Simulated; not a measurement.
**CuH (singlet): one geometry, many settings**

What do other methods and options give for CuH (singlet) at this geometry, and how long do they take?

Computed with an electronic-structure code, Gaussian basis. Level: the settings change from run to run.

9 further runs of the same task are left out: 2 that didn't finish, 7 set aside as unsound or not needed.

### Step 1. The system

The geometry is a PBE0/def2-TZVP stationary point (not a proven minimum).

2 atoms, charge 0, spin multiplicity 1.

Atoms are counted from 1 here; the program's logs count them from 0.

Bond lengths: Cu1–H2 1.485 Å.

### Step 2. BCCD(T)/def2-SVP

The input, in.yaml:

```yaml
crystal:
  periodic: [false, false, false]
  atoms:
    - {symbol: Cu, position_ang: [0.000000, 0.000000, 0.000000]}
    - {symbol: H, position_ang: [0.000000, 0.000000, 1.485034]}
basis:
  gaussian: {orbitals: def2-SVP}
magnetization: {spin_polarized: true, initial_magnetization: 0}
hamiltonian: {xc: {name: B3LYP}}
correlation: {method: bccd_t, electrons: valence, diis_vectors: 12}
output: {forces: true}
```

The run is started by

```bash
$ dft run in.yaml --threads 1 --pin off --events-out ev --progress --plain --max-ram 2393MiB
```

The log of the run, shortened:

```text
Functional definition: B3LYP
  name "B3LYP"
  cite "Stephens, Devlin, Chabalowski & Frisch, J. Phys. Chem. 98, 11623 (1994) doi:10.1021/j100096a001"
  cite "Becke, Phys. Rev. A 38, 3098 (1988) doi:10.1103/PhysRevA.38.3098"
  cite "Lee, Yang & Parr, Phys. Rev. B 37, 785 (1988) doi:10.1103/PhysRevB.37.785"
  cite "Vosko, Wilk & Nusair, Can. J. Phys. 58, 1200 (1980) doi:10.1139/p80-159"
[...]
399 factors; integrals over basis functions are off by at most 1.2e-3 eV
[...]
mean field -44650.80774584 eV, -1640.8869192552 hartree, gradient 4.4e-7 eV, S^2 0.000000; 0 other end points of the search recorded, 0 dependent functions left out
5 core orbitals not correlated: weight in the atoms' cores, before any rotation towards them, 1.000 or more for the frozen orbitals, at most 0.000 for the correlated occupied ones
reference -44605.48548635 eV, -1639.2213569395 hartree; 10, 10 occupied and 21, 21 virtual orbitals, 399 factors
second order -11.38538385 eV of doubles, -0.40254810 eV of singles
cycle   1  -8.65111359 eV  change     3.0e0 eV  update   2.0e-1
[...]
cycle  16  -10.11056948 eV  change    2.2e-7 eV  update   6.7e-7
perturbative correction -0.65126455 eV, -0.0239335307 hartree
[...]
Total energy: -44616.24732038 eV, -1639.6168470452 hartree
Atom 0 at     0.000000     0.000000     0.000000 Å, force    -0.000000    -0.000000     0.062943 eV/Å
Atom 1 at     0.000000     0.000000     1.485034 Å, force    -0.000000    -0.000000    -0.062943 eV/Å
Dipole moment:     0.000000    -0.000000    -0.621516 e Å
```

Run time: 22 s. Hardware: 1 thread of Intel Xeon at 2.50GHz, shared host.

From the report: ⟨S²⟩ of the determinant 0.000 (pure singlet: 0.00); correlation -10.7618 eV; largest double amplitude 0.08.

### Step 3. CCSDT(Q)/B on UHF/def2-mTZVP

The input, in.yaml:

```yaml
crystal:
  periodic: [false, false, false]
  atoms:
    - {symbol: Cu, position_ang: [0.000000, 0.000000, 0.000000]}
    - {symbol: H, position_ang: [0.000000, 0.000000, 1.485034]}
basis:
  gaussian: {orbitals: def2-mTZVP}
magnetization: {spin_polarized: true, initial_magnetization: 0}
correlation: {method: ccsdt_q_b, electrons: outside_noble_gas, diis_vectors: 1}
output: {forces: true}
```

The command is unchanged.

The log of the run, shortened:

```text
Functional definition: HF
  name "HF"
  cite "Fock, Z. Phys. 61, 126 (1930) doi:10.1007/BF01340294"
  parent pbe
[...]
621 factors; integrals over basis functions are off by at most 2.3e-7 eV
[...]
mean field -44612.17290262 eV, -1639.4671149544 hartree, gradient 3.4e-6 eV, S^2 0.000000; 11 other end points of the search recorded, 0 dependent functions left out
determinant -44612.17290262 eV, -1639.4671149544 hartree, with singles and doubles -44619.81929308 eV, -1639.7481146207 hartree
determinant -44611.61592114 eV, -1639.4466462625 hartree, with singles and doubles -44618.06930543 eV, -1639.6838037609 hartree
determinant -44611.57297736 eV, -1639.4450681078 hartree, with singles and doubles -44619.68171203 eV, -1639.7430586107 hartree
determinant -44611.03978569 eV, -1639.4254736753 hartree, with singles and doubles -44616.84286458 eV, -1639.6387328910 hartree
[...]
determinant -44611.57297736 eV, -1639.4450681078 hartree, with singles and doubles -44619.80773670 eV, -1639.7476899320 hartree
9 core orbitals not correlated: weight in the atoms' cores, before any rotation towards them, 1.000 or more for the frozen orbitals, at most 0.000 for the correlated occupied ones
reference -44612.17290262 eV, -1639.4671149544 hartree; 6, 6 occupied and 21, 21 virtual orbitals, 621 factors
second order -8.81299383 eV of doubles, -0.00000000 eV of singles
cycle   1  -6.80041440 eV  change     2.0e0 eV  update   1.7e-1
[...]
cycle  76  -7.97254379 eV  change   -2.5e-7 eV  update   3.7e-7
perturbative correction 0.03814971 eV, 0.0014019760 hartree
[...]
Total energy: -44620.10729670 eV, -1639.7586985588 hartree
Atom 0 at     0.000000     0.000000     0.000000 Å, force     0.000000    -0.000000    -0.431261 eV/Å
Atom 1 at     0.000000     0.000000     1.485034 Å, force     0.000000     0.000000     0.431261 eV/Å
Dipole moment:     0.000000     0.000000    -0.612262 e Å
```

It took 6.1 min on 1 thread of Intel Xeon at 2.50GHz, shared host; peak memory 1 GiB.

From the report: ⟨S²⟩ of the determinant 0.000 (pure singlet: 0.00); correlation -7.9344 eV; T1 0.042; largest double amplitude 0.08.

### Step 4. CCSDT(Q) on RHF/def2-SVP

The input, in.yaml:

```yaml
crystal:
  periodic: [false, false, false]
  atoms:
    - {symbol: Cu, position_ang: [0.000000, 0.000000, 0.000000]}
    - {symbol: H, position_ang: [0.000000, 0.000000, 1.485034]}
basis:
  gaussian: {orbitals: def2-SVP}
magnetization: {spin_polarized: false}
hamiltonian: {pseudopotentials: {relativity: none}}
correlation: {method: ccsdt_q, electrons: valence, diis_vectors: 2}
output: {forces: true}
```

Launched as before.

The log of the run, shortened:

```text
Functional definition: HF
  name "HF"
  cite "Fock, Z. Phys. 61, 126 (1930) doi:10.1007/BF01340294"
  parent pbe
[...]
643 factors; integrals over basis functions are off by at most 2.2e-7 eV
[...]
mean field -44605.91579536 eV, -1639.2371705037 hartree, gradient 2.3e-6 eV, S^2 0.000000; 1 other end points of the search recorded, 0 dependent functions left out
5 core orbitals not correlated: weight in the atoms' cores, before any rotation towards them, 1.000 or more for the frozen orbitals, at most 0.000 for the correlated occupied ones
reference -44605.91579536 eV, -1639.2371705037 hartree; 10, 10 occupied and 21, 21 virtual orbitals, 643 factors
second order -10.74087163 eV of doubles, -0.00000000 eV of singles
cycle   1  -9.07814672 eV  change     1.7e0 eV  update   1.6e-1
[...]
cycle  34  -10.28776884 eV  change    1.3e-7 eV  update   8.3e-7
perturbative correction 0.08480909 eV, 0.0031166767 hartree
[...]
Total energy: -44616.11875511 eV, -1639.6121223587 hartree
Atom 0 at     0.000000     0.000000     0.000000 Å, force    -0.000000     0.000000     0.047675 eV/Å
Atom 1 at     0.000000     0.000000     1.485034 Å, force    -0.000000     0.000000    -0.047675 eV/Å
Dipole moment:     0.000000    -0.000000    -0.617662 e Å
```

It took 6.5 min on 1 thread of Intel Xeon at 2.50GHz, shared host; peak memory 0.68 GiB.

From the report: correlation -10.2030 eV; T1 0.034; largest double amplitude 0.08.

### Step 5. The runs in one table

```csv
level,correlated,functions,energy (eV),time
BCCD(T)/def2-SVP (on B3LYP orbitals),valence,36,-44616.2473,22 s
CCSDT(Q)/B on UHF/def2-mTZVP,outside noble gas,36,-44620.1073,6.1 min
CCSDT(Q) on RHF/def2-SVP,valence,36,-44616.1188,6.5 min
```

### Step 6. What came out

```
quantity                                       value
    runs                                           3
quickest  BCCD(T)/def2-SVP (on B3LYP orbitals), 22 s
 slowest           CCSDT(Q) on RHF/def2-SVP, 6.5 min
```

What this shows: Total energies in different bases, with other cores or another treatment of relativity can't be set against each other. CCSDT(Q) on RHF/def2-SVP took 18 times as long as BCCD(T)/def2-SVP (on B3LYP orbitals); the jobs differ in more than the method.
